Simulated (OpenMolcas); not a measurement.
# Yb³⁺ among point charges: CASSCF levels and susceptibility

Aim: the splitting of the states of Yb³⁺ in the field of 7 point charges, its lowest levels with spin-orbit coupling and its magnetic susceptibility.

The numbers are computed with OpenMolcas 26.06 (state-averaged CASSCF, spin-orbit coupling by RASSI with atomic mean-field integrals), except any that are marked as measured or tabulated.

## 1. Starting point

| Item | Value |
| --- | --- |
| Species | Yb³⁺ (ytterbium, Z = 70, 67 electrons) |
| Basis | ANO-RCC-VDZP [7s6p4d2f1g], 68 functions |
| Scalar Hamiltonian | DKH2, point nucleus |
| Inactive shells | 1s 2s 2p 3s 3p 3d 4s 4p 4d 5s 5p |
| Active space | 13 electrons in 7 orbitals (4f) |
| Some configurations of this space | 4f13 |
| Orbitals | optimised for the highest spin of each parity, averaged over all roots |

Outer shells as boxes (Hund's rule):

4f13
```
4f [↑↓][↑↓][↑↓][↑↓][↑↓][↑↓][↑ ]
```

The ion sits among 7 point charges of -1 e arranged as a pentagonal bipyramid (D5h), 2.56 Å from the ion, with the axial distance 2.662 Å.

The work runs as a chain of OpenMolcas steps in one folder; each step below is one input file. Labels, J, g values, rates, χT and fits are worked out afterwards by a script from the matrices that RASSI stores.

## 2. Basis and integrals

a.inp reads:

```
&GATEWAY
Coord
1

Yb 0.0 0.0 0.0
Basis=ANO-RCC-VDZP
Group=NoSym
NoMove
AngMom=0.0 0.0 0.0
AMFI
XField
7 Angstrom 0
2.560000 0.000000 0.000000 -1.000000
0.791084 2.434705 0.000000 -1.000000
-2.071084 1.504730 0.000000 -1.000000
-2.071084 -1.504730 0.000000 -1.000000
0.791084 -2.434705 0.000000 -1.000000
0.000000 0.000000 2.662400 -1.000000
0.000000 0.000000 -2.662400 -1.000000
&SEWARD
```

Started as:

```bash
$ OMP_NUM_THREADS=1 MOLCAS_MEM=2252 MOLCAS_PROJECT=a pymolcas a.inp > a.log
```

What it wrote:

```text
Basis set label: YB.ANO-RCC...7S6P4D2F1G.

      Electronic valence basis set:
      ------------------
      Associated Effective Charge  70.000000 au
      Associated Actual Charge     70.000000 au
      Nuclear Model: Point charge

      Shell  nPrim  nBasis  Cartesian Spherical Contaminant
         s      25       7        X
         p      22       6        X
         d      15       4                 X
         f      11       2                 X
         g       4       1                 X
                  Relativistic Douglas-Kroll-Hess integrals:
                    - DKH order of Hamiltonian: 2
                    - DKH order of Properties : 0
                  Atomic mean-field integrals
```

## 3. CASSCF: doublets, 7 roots

a.inp reads:

```
&RASSCF
FileOrb=start.orb
Symmetry=1
Spin=2
nActEl=13 0 0
Inactive=27
Ras2=7
CIRoot=7 7 1
SDav=7
CIMx=300
Iter=120 100
PrWF=0.3
OrbListing=Nothing
MaxOrb=0
>>> COPY $Project.JobIph JOB001
```

start.orb holds the contracted functions of the basis, ordered by shell, or the orbitals of the step before.

What it wrote, shortened:

```text
[...]
      Number of active orbitals                  7
[...]
      Spin quantum number                      0.5
[...]
      Active orbitals                            7
[...]
      Number of CSFs                             7
      Number of root(s) required                 7
[...]
      Convergence after 27 iterations
[...]
      Natural orbitals and occupation numbers for root  1
      sym 1:   2.000000   2.000000   2.000000   2.000000   2.000000   2.000000   1.000000
      Natural orbitals and occupation numbers for root  2
      sym 1:   1.000000   2.000000   2.000000   2.000000   2.000000   2.000000   2.000000
      Natural orbitals and occupation numbers for root  3
      sym 1:   2.000000   2.000000   2.000000   2.000000   2.000000   1.000000   2.000000
::    RASSCF root number  1 Total energy: -14049.32598438
::    RASSCF root number  2 Total energy: -14049.32598438
::    RASSCF root number  3 Total energy: -14049.32423609
::    RASSCF root number  4 Total energy: -14049.32423609
::    RASSCF root number  5 Total energy: -14049.32406316
::    RASSCF root number  6 Total energy: -14049.32400382
::    RASSCF root number  7 Total energy: -14049.32400382
```

## 4. RASSI: spin-orbit coupling between the states

a.inp reads:

```
&RASSI
NrOfJobIphs=1 7
1 2 3 4 5 6 7
IphNames
JOB001
EJob
SpinOrbit
DIPRint=1.0
SOCoupling=1000.0
Subsets=2
Property=9
'ANGMOM' 1 'ANGMOM' 2 'ANGMOM' 3 'MLTPL  1' 1 'MLTPL  1' 2 'MLTPL  1' 3
'AMFI' 1 'AMFI' 2 'AMFI' 3
SOProperty=3
'ANGMOM' 1 'ANGMOM' 2 'ANGMOM' 3
```

What it wrote, shortened:

```text
SPIN-FREE ENERGIES:
  (Shifted by EMIN (a.u.) =     -14049.3259843774)
 SF State       Relative EMIN(au)   Rel lowest level(eV)    D:o, cm**(-1)      L_eff
     1             0.0000000000        0.0000000000              0.0000         3.0
     2             0.0000000000        0.0000000000              0.0000         3.0
     3             0.0017482853        0.0475732678            383.7043         3.0
     4             0.0017482853        0.0475732678            383.7043         3.0
     5             0.0019212127        0.0522788611            421.6575         3.0
     6             0.0019805574        0.0538937118            434.6821         3.0
     7             0.0019805606        0.0538938002            434.6828         3.0
     Dipole printing threshold changed to   1.00000000E+00
[...]
Eigenvalues of complex Hamiltonian:
   -----------------------------------
  (Shifted by EMIN (a.u.) =     -14049.3259843774)
 SO State       Relative EMIN(au)   Rel lowest level(eV)    D:o, cm**(-1)     J-value
     1            -0.0205976364        0.0000000000              0.0000         1.4
     2            -0.0205976364        0.0000000000              0.0000         1.4
     3            -0.0190699629        0.0415701145            335.2856         2.6
     4            -0.0190699629        0.0415701145            335.2856         2.6
     5            -0.0186430250        0.0531876877            428.9876         3.2
     6            -0.0186430250        0.0531876877            428.9876         3.2
     7            -0.0186136799        0.0539862076            435.4281         3.5
     8            -0.0186136799        0.0539862076            435.4281         3.5
     9             0.0277129634        1.3145983929          10602.9511         1.2
    10             0.0277129634        1.3145983929          10602.9511         1.2
    11             0.0292213612        1.3556439877          10934.0061         2.1
[...]
```

These steps took 4.4 s in all on 1 thread of Arm Neoverse V2, shared host.

States without spin-orbit coupling:

```tsv
state	degeneracy	E (cm-1)	free-ion L (%)
doublet	2	0	F (100)
doublet	2	384	F (100)
doublet	1	422	F (100)
doublet	2	435	F (100)
```

With spin-orbit coupling:

| E (cm-1) | Degeneracy | 2S+1 | J | abs mJ (%) | g |
| --- | --- | --- | --- | --- | --- |
| 0.0 | 2 | 2 | 3.50 | 7/2 (100) | 0.00 0.00 8.00 |
| 335.3 | 2 | 2 | 3.50 | 5/2 (100) | 0.00 0.00 5.70 |
| 429.0 | 2 | 2 | 3.50 | 3/2 (100) | 0.00 0.00 3.43 |
| 435.4 | 2 | 2 | 3.50 | 1/2 (100) | 1.14 4.57 4.57 |
| 10603 | 2 | 2 | 2.50 | 5/2 (100) | 0.00 0.00 4.30 |
| 10934 | 2 | 2 | 2.50 | 3/2 (100) | 0.00 0.00 2.57 |
| 10966 | 2 | 2 | 2.50 | 1/2 (100) | 0.86 2.57 2.57 |

Principal g values are given for doublets only; a zero marks a field direction without first-order Zeeman splitting.

Powder χT (cm³ K/mol): 2.01 at 2 K, 2.01 at 5 K, 2.03 at 10 K, 2.05 at 20 K, 2.12 at 50 K, 2.24 at 100 K, 2.34 at 150 K, 2.41 at 200 K, 2.46 at 250 K, 2.49 at 300 K.

Stevens parameters of the J = 7/2 multiplet, 435 cm⁻¹ wide (cm⁻¹): B20 = -1.242e+01, B40 = -9.344e-02, B60 = 4.401e-05.

Orbitals of the lowest block (energies include the constant potential of the surroundings):

```tsv
shell	space	energy (hartree)	mean occupation	⟨r²⟩ (bohr²)
1s	inactive	-2261.5086	2.000	0.000497
2s	inactive	-388.1391	2.000	0.00812
2p	inactive	-343.0492	6.000	0.00664
3s	inactive	-89.5201	2.000	0.0534
3p	inactive	-75.5786	6.000	0.0538
3d	inactive	-58.0460	10.000	0.0451
4s	inactive	-18.6004	2.000	0.270
4p	inactive	-13.9060	6.000	0.305
4d	inactive	-7.4977	10.000	0.365
4f	RAS2		13.000	0.688
5s	inactive	-2.2051	2.000	1.68
5p	inactive	-0.9665	6.000	2.30
```

## 5. What came out

| quantity | value |
| --- | --- |
| method | CASSCF |
| spin-free ground state | doublet, 2-fold in its orbital part |
| first state of the same spin within the active space | doublet at 384 cm⁻¹ |
| lowest level | 2-fold, g = 0.00, 0.00, 8.00 |
| next level | 335.3 cm⁻¹ |
| χT at 300 K | 2.49 cm³ K/mol |
| effective moment at 300 K | 4.47 μB |

In words: The spin-free ground state (doublet) comes to 100 % from free-ion F terms and keeps the highest spin of the shell. This is an electrostatic model: the charges have no orbitals.
